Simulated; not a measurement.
# CH₃F₃Si: one molecule under many settings

Aim: run CH₃F₃Si under a spread of inputs, and see what each costs and gives.

Computed with an electronic-structure code, Gaussian basis. Level: the settings change from run to run.

### 1 The geometry

The geometry comes from an earlier relaxation with PBE0-D4 in a triple-zeta def2 set; it is a stationary point, not always the lowest conformer.

SMILES `FC[SiH](F)F`, 8 atoms, charge 0, spin multiplicity 1.

Atoms are counted from 1 here; the program's logs count them from 0.

Bond lengths: F1–C2 1.390 Å, C2–Si3 1.874 Å, C2–H6 1.096 Å, C2–H7 1.095 Å, Si3–F4 1.588 Å, Si3–F5 1.585 Å, Si3–H8 1.474 Å. Angles: F1–C2–Si3 109.3°, F1–C2–H6 108.5°, F1–C2–H7 108.6°, Si3–C2–H6 111.1°, Si3–C2–H7 111.4°, H6–C2–H7 107.7°, C2–Si3–F4 107.3°, C2–Si3–F5 109.7°, C2–Si3–H8 114.1°, F4–Si3–F5 107.7°, F4–Si3–H8 109.4°, F5–Si3–H8 108.5°.

### 2 CAM-B3LYP/def2-SVPD

in.yaml reads:

```yaml
crystal:
  periodic: [false, false, false]
  atoms:
    - {symbol: F, position_ang: [-0.819930, 1.741805, -0.078859]}
    - {symbol: C, position_ang: [-0.018852, 0.798203, 0.553812]}
    - {symbol: Si, position_ang: [0.026706, -0.766748, -0.476501]}
    - {symbol: F, position_ang: [0.834367, -1.854782, 0.351834]}
    - {symbol: F, position_ang: [0.820701, -0.497841, -1.821434]}
    - {symbol: H, position_ang: [-0.431127, 0.603217, 1.549986]}
    - {symbol: H, position_ang: [0.983412, 1.220490, 0.684034]}
    - {symbol: H, position_ang: [-1.303076, -1.301544, -0.818672]}
basis:
  gaussian: {orbitals: def2-SVPD}
hamiltonian: {xc: {name: CAM-B3LYP}}
output: {forces: true}
```

Run with:

```console
$ dft run in.yaml --threads 2 --pin off --events-out ev --progress --plain --max-ram 4352MiB
```

The program printed:

```text
Functional definition: CAM-B3LYP
  name "CAM-B3LYP"
  cite "Yanai, Tew & Handy, Chem. Phys. Lett. 393, 51 (2004) doi:10.1016/j.cplett.2004.06.011"
  cite "Iikura, Tsuneda, Yanai & Hirao, J. Chem. Phys. 115, 3540 (2001) doi:10.1063/1.1383587"
  cite "Becke, Phys. Rev. A 38, 3098 (1988) doi:10.1103/PhysRevA.38.3098"
  cite "Lee, Yang & Parr, Phys. Rev. B 37, 785 (1988) doi:10.1103/PhysRevB.37.785"
  cite "Vosko, Wilk & Nusair, Can. J. Phys. 58, 1200 (1980) doi:10.1139/p80-159"
  parameter alpha = 0.19
  parameter beta = 0.46
  parameter omega = 0.33/bohr
  parameter ac = 0.81
  # Exact exchange under (alpha + beta erf(omega r))/r, Becke's under what is left of 1/r.
  exchange = (1 - alpha - beta)*b88_x + beta*b88_x_sr(omega) + alpha*exact_x + beta*exact_x_lr(omega)
  correlation = (1 - ac)*vwn5_c + ac*lyp_c
1153 factors; their error is unknown
473 factors; integrals over basis functions are off by at most 2.2e-5 eV
mean field evaluation 1: about -17102.2788 eV, gradient 4.8e1 eV
mean field evaluation 2: about -17100.9548 eV, gradient 5.9e1 eV
mean field evaluation 4: about -17105.9773 eV, gradient 1.3e0 eV
mean field evaluation 8: about -17105.9833 eV, gradient 2.1e-2 eV
mean field evaluation 16: about -17106.0569 eV, gradient 5.6e-5 eV
mean field -17106.05687962 eV, -628.6359954241 hartree, gradient 5.6e-5 eV, S^2 0.000000; 0 other end points of the search recorded, 0 dependent functions left out
the calculation of the forces begins
reference -17106.05701198 eV, -628.6360002883 hartree; 25, 25 occupied and 112, 112 virtual orbitals, 1153 factors
Total energy: -17106.05701198 eV, -628.6360002883 hartree
Atom 0 at    -0.819930     1.741805    -0.078859 Å, force    -0.082133     0.090718    -0.060341 eV/Å
Atom 1 at    -0.018852     0.798203     0.553812 Å, force     0.061743    -0.122919    -0.046125 eV/Å
Atom 2 at     0.026706    -0.766748    -0.476501 Å, force    -1.403967     0.626183     0.388841 eV/Å
Atom 3 at     0.834367    -1.854782     0.351834 Å, force     0.678992    -0.890759     0.678246 eV/Å
Atom 4 at     0.820701    -0.497841    -1.821434 Å, force     0.680674     0.219259    -1.121434 eV/Å
Atom 5 at    -0.431127     0.603217     1.549986 Å, force    -0.097252    -0.011519     0.157497 eV/Å
Atom 6 at     0.983412     1.220490     0.684034 Å, force     0.156618     0.104829     0.011691 eV/Å
Atom 7 at    -1.303076    -1.301544    -0.818672 Å, force     0.005326    -0.015791    -0.008375 eV/Å
Dipole moment:    -0.074382    -0.039727     0.305165 e Å
```

Wall time 3.7 s (2 threads of Arm Neoverse V1, shared host); peak memory 0.37 GiB.

Largest force 1.586 eV/Å, dipole 1.52 D.

### 3 PBE0/6-31++G**

Set apart from the defaults: relativity set to scalar.

in.yaml, as its differences from that of step 2:

```diff
@@ -12,4 +12,3 @@
 basis:
-  gaussian: {orbitals: def2-SVPD}
-hamiltonian: {xc: {name: CAM-B3LYP}}
-output: {forces: true}
+  gaussian: {orbitals: "6-31++G**"}
+hamiltonian: {xc: {name: PBE0}, pseudopotentials: {relativity: scalar}}
```

Same command.

The program printed:

```text
Functional definition: PBE0
  name "PBE0"
  cite "Adamo & Barone, J. Chem. Phys. 110, 6158 (1999) doi:10.1063/1.478522"
  cite "Perdew, Burke & Ernzerhof, Phys. Rev. Lett. 77, 3865 (1996) doi:10.1103/PhysRevLett.77.3865"
  parent pbe
  parameter a = 0.25
  parameter kappa = 0.804
  parameter beta = 0.06672455060314922
  exchange = (1 - a)*pbe_x(kappa = kappa, mu = beta*pi^2/3) + a*exact_x
  correlation = pbe_c(beta = beta)
1092 factors; their error is unknown
mean field evaluation 1: about -17122.2344 eV, gradient 5.0e1 eV
mean field evaluation 2: about -17120.0962 eV, gradient 6.4e1 eV
mean field evaluation 4: about -17126.5717 eV, gradient 1.7e0 eV
mean field evaluation 8: about -17126.5798 eV, gradient 1.6e-1 eV
mean field evaluation 16: about -17126.6455 eV, gradient 7.1e-5 eV
mean field -17126.64545732 eV, -629.3926116993 hartree, gradient 7.1e-5 eV, S^2 0.000000; 0 other end points of the search recorded, 0 dependent functions left out
reference -17126.64551183 eV, -629.3926137025 hartree; 25, 25 occupied and 92, 92 virtual orbitals, 1092 factors
Total energy: -17126.64551183 eV, -629.3926137025 hartree
Relativity: scalar
```

Wall time 2.2 s (2 threads of Arm Neoverse V1, shared host).

### 4 HF/def2-mTZVPP

This run has high accuracy.

in.yaml, as its differences from that of step 3:

```diff
@@ -12,3 +12,5 @@
 basis:
-  gaussian: {orbitals: "6-31++G**"}
-hamiltonian: {xc: {name: PBE0}, pseudopotentials: {relativity: scalar}}
+  gaussian: {orbitals: def2-mTZVPP}
+hamiltonian: {xc: {name: HF}}
+accuracy: high
+output: {forces: true}
```

Same command.

The program printed:

```text
Functional definition: HF
  name "HF"
  cite "Fock, Z. Phys. 61, 126 (1930) doi:10.1007/BF01340294"
  parent pbe
  exchange = exact_x
  correlation = 0
2693 factors; integrals over basis functions are off by at most 5.0e-9 eV
mean field evaluation 1: about -17062.4751 eV, gradient 4.0e1 eV
mean field evaluation 2: about -17062.5116 eV, gradient 4.1e1 eV
mean field evaluation 4: about -17065.3615 eV, gradient 2.7e0 eV
mean field evaluation 8: about -17065.3899 eV, gradient 1.4e-1 eV
mean field evaluation 16: about -17065.3900 eV, gradient 4.5e-9 eV
mean field -17065.38999510 eV, -627.1415149830 hartree, gradient 4.5e-9 eV, S^2 0.000000; 0 other end points of the search recorded, 0 dependent functions left out
the calculation of the forces begins
reference -17065.38999510 eV, -627.1415149830 hartree; 25, 25 occupied and 108, 108 virtual orbitals, 2693 factors
Total energy: -17065.38999510 eV, -627.1415149830 hartree
Atom 0 at    -0.819930     1.741805    -0.078859 Å, force     0.309964    -0.348733     0.268387 eV/Å
Atom 1 at    -0.018852     0.798203     0.553812 Å, force     0.048127     0.336142     0.265826 eV/Å
Atom 2 at     0.026706    -0.766748    -0.476501 Å, force     0.179751    -0.479216    -0.411550 eV/Å
Atom 3 at     0.834367    -1.854782     0.351834 Å, force    -0.276869     0.465933    -0.351579 eV/Å
Atom 4 at     0.820701    -0.497841    -1.821434 Å, force    -0.255332    -0.140490     0.578281 eV/Å
Atom 5 at    -0.431127     0.603217     1.549986 Å, force     0.098695     0.137690    -0.370851 eV/Å
Atom 6 at     0.983412     1.220490     0.684034 Å, force    -0.399251    -0.076096    -0.067537 eV/Å
Atom 7 at    -1.303076    -1.301544    -0.818672 Å, force     0.294915     0.104770     0.089023 eV/Å
Dipole moment:    -0.071244    -0.062174     0.317720 e Å
```

It took 6 s on 2 threads of Arm Neoverse V1, shared host; peak memory 0.53 GiB.

Largest force 0.657 eV/Å, dipole 1.59 D.

### 5 HSE06/6-31G*

Set apart from the defaults: atoms shaken by 0.08 Å, a grid of angular degree 23, D3(BJ) with three-body dispersion, high accuracy.

in.yaml reads:

```yaml
crystal:
  periodic: [false, false, false]
  atoms:
    - {symbol: F, position_ang: [-0.881604, 1.604080, -0.060063]}
    - {symbol: C, position_ang: [-0.064180, 0.849623, 0.645045]}
    - {symbol: Si, position_ang: [0.038498, -0.922952, -0.547529]}
    - {symbol: F, position_ang: [0.867606, -1.898932, 0.226607]}
    - {symbol: F, position_ang: [0.876893, -0.458526, -1.814665]}
    - {symbol: H, position_ang: [-0.409037, 0.651096, 1.601070]}
    - {symbol: H, position_ang: [1.011371, 1.228962, 0.686949]}
    - {symbol: H, position_ang: [-1.300908, -1.272870, -0.742276]}
basis:
  gaussian: {orbitals: "6-31G*", final_grid: {core_spheres: 8, valence_spheres: 7, degree: 23}}
hamiltonian: {xc: {name: HSE06}, dispersion: d3bjatm}
accuracy: high
output: {forces: true}
```

Launched as before.

The program printed:

```text
Functional definition: HSE06
  name "HSE06"
  cite "Heyd, Scuseria & Ernzerhof, J. Chem. Phys. 118, 8207 (2003) doi:10.1063/1.1564060"
  cite "Krukau, Vydrov, Izmaylov & Scuseria, J. Chem. Phys. 125, 224106 (2006) doi:10.1063/1.2404663"
  cite "Heyd & Scuseria, J. Chem. Phys. 120, 7274 (2004) doi:10.1063/1.1668634"
  cite "Ernzerhof & Perdew, J. Chem. Phys. 109, 3313 (1998) doi:10.1063/1.476928"
  cite "Perdew, Burke & Ernzerhof, Phys. Rev. Lett. 77, 3865 (1996) doi:10.1103/PhysRevLett.77.3865"
  parent pbe
  parameter a = 0.25
  parameter omega = 0.11/bohr
  # The whole range is PBE's own exchange, as in plane waves. The composition of these papers is wPBEh.
  exchange = pbe_x - a*pbe_x_sr(omega) + a*exact_x_sr(omega)
  correlation = pbe_c
1846 factors; integrals over basis functions are off by at most 3.4e-9 eV
90 factors; integrals over basis functions are off by at most 1.6e-9 eV
mean field evaluation 1: about -17099.0051 eV, gradient 4.4e1 eV
mean field evaluation 2: about -17096.8789 eV, gradient 5.7e1 eV
mean field evaluation 4: about -17102.2223 eV, gradient 1.9e0 eV
mean field evaluation 8: about -17102.3712 eV, gradient 1.8e-1 eV
mean field evaluation 16: about -17102.3712 eV, gradient 2.5e-5 eV
mean field -17102.37123192 eV, -628.5005503693 hartree, gradient 9.9e-9 eV, S^2 0.000000; 0 other end points of the search recorded, 0 dependent functions left out
the calculation of the forces begins
reference -17102.37123565 eV, -628.5005505065 hartree; 25, 25 occupied and 60, 60 virtual orbitals, 1846 factors
Total energy: -17102.45306198 eV, -628.5035575686 hartree
Atom 0 at    -0.881604     1.604080    -0.060063 Å, force    -1.651640     2.182258    -1.092085 eV/Å
Atom 1 at    -0.064180     0.849623     0.645045 Å, force     3.817861    -3.778197    -2.783379 eV/Å
Atom 2 at     0.038498    -0.922952    -0.547529 Å, force    -0.765809     6.886877     0.844981 eV/Å
Atom 3 at     0.867606    -1.898932     0.226607 Å, force     2.568140    -3.852377     2.273102 eV/Å
Atom 4 at     0.876893    -0.458526    -1.814665 Å, force    -0.147151    -0.280562    -0.680432 eV/Å
Atom 5 at    -0.409037     0.651096     1.601070 Å, force    -0.889959    -0.249145     2.253771 eV/Å
Atom 6 at     1.011371     1.228962     0.686949 Å, force    -1.307294     0.040478     0.010278 eV/Å
Atom 7 at    -1.300908    -1.272870    -0.742276 Å, force    -1.624148    -0.949331    -0.826235 eV/Å
Dipole moment:    -0.100095    -0.248219     0.161078 e Å
```

Wall time 3.1 s (2 threads of Arm Neoverse V1, shared host); peak memory 0.25 GiB.

Largest force 6.981 eV/Å, dipole 1.50 D.

### 6 SVWN5/def2-mTZVP

in.yaml reads:

```yaml
crystal:
  periodic: [false, false, false]
  atoms:
    - {symbol: F, position_ang: [-0.819930, 1.741805, -0.078859]}
    - {symbol: C, position_ang: [-0.018852, 0.798203, 0.553812]}
    - {symbol: Si, position_ang: [0.026706, -0.766748, -0.476501]}
    - {symbol: F, position_ang: [0.834367, -1.854782, 0.351834]}
    - {symbol: F, position_ang: [0.820701, -0.497841, -1.821434]}
    - {symbol: H, position_ang: [-0.431127, 0.603217, 1.549986]}
    - {symbol: H, position_ang: [0.983412, 1.220490, 0.684034]}
    - {symbol: H, position_ang: [-1.303076, -1.301544, -0.818672]}
basis:
  gaussian: {orbitals: def2-mTZVP}
hamiltonian: {xc: {name: SVWN5}}
```

Launched as before.

The program printed:

```text
Functional definition: SVWN5
  name "SVWN5"
  cite "Dirac, Proc. Camb. Phil. Soc. 26, 376 (1930) doi:10.1017/S0305004100016108"
  cite "Slater, Phys. Rev. 81, 385 (1951) doi:10.1103/PhysRev.81.385"
  cite "Vosko, Wilk & Nusair, Can. J. Phys. 58, 1200 (1980) doi:10.1139/p80-159"
  exchange = slater_x
  correlation = vwn5_c
959 factors; their error is unknown
mean field evaluation 1: about -17021.6975 eV, gradient 6.1e1 eV
mean field evaluation 2: about -17011.4623 eV, gradient 1.0e2 eV
mean field evaluation 4: about -17028.0785 eV, gradient 5.7e0 eV
mean field evaluation 8: about -17028.1185 eV, gradient 2.5e-1 eV
mean field evaluation 16: about -17028.1186 eV, gradient 2.3e-5 eV
mean field -17028.11862033 eV, -625.7718172240 hartree, gradient 2.3e-5 eV, S^2 0.000000; 0 other end points of the search recorded, 0 dependent functions left out
reference -17028.11865383 eV, -625.7718184550 hartree; 25, 25 occupied and 82, 82 virtual orbitals, 959 factors
Total energy: -17028.11865383 eV, -625.7718184550 hartree
```

Wall time 0.8 s (2 threads of Arm Neoverse V1, shared host).

(Continued in part 2 of 2.)
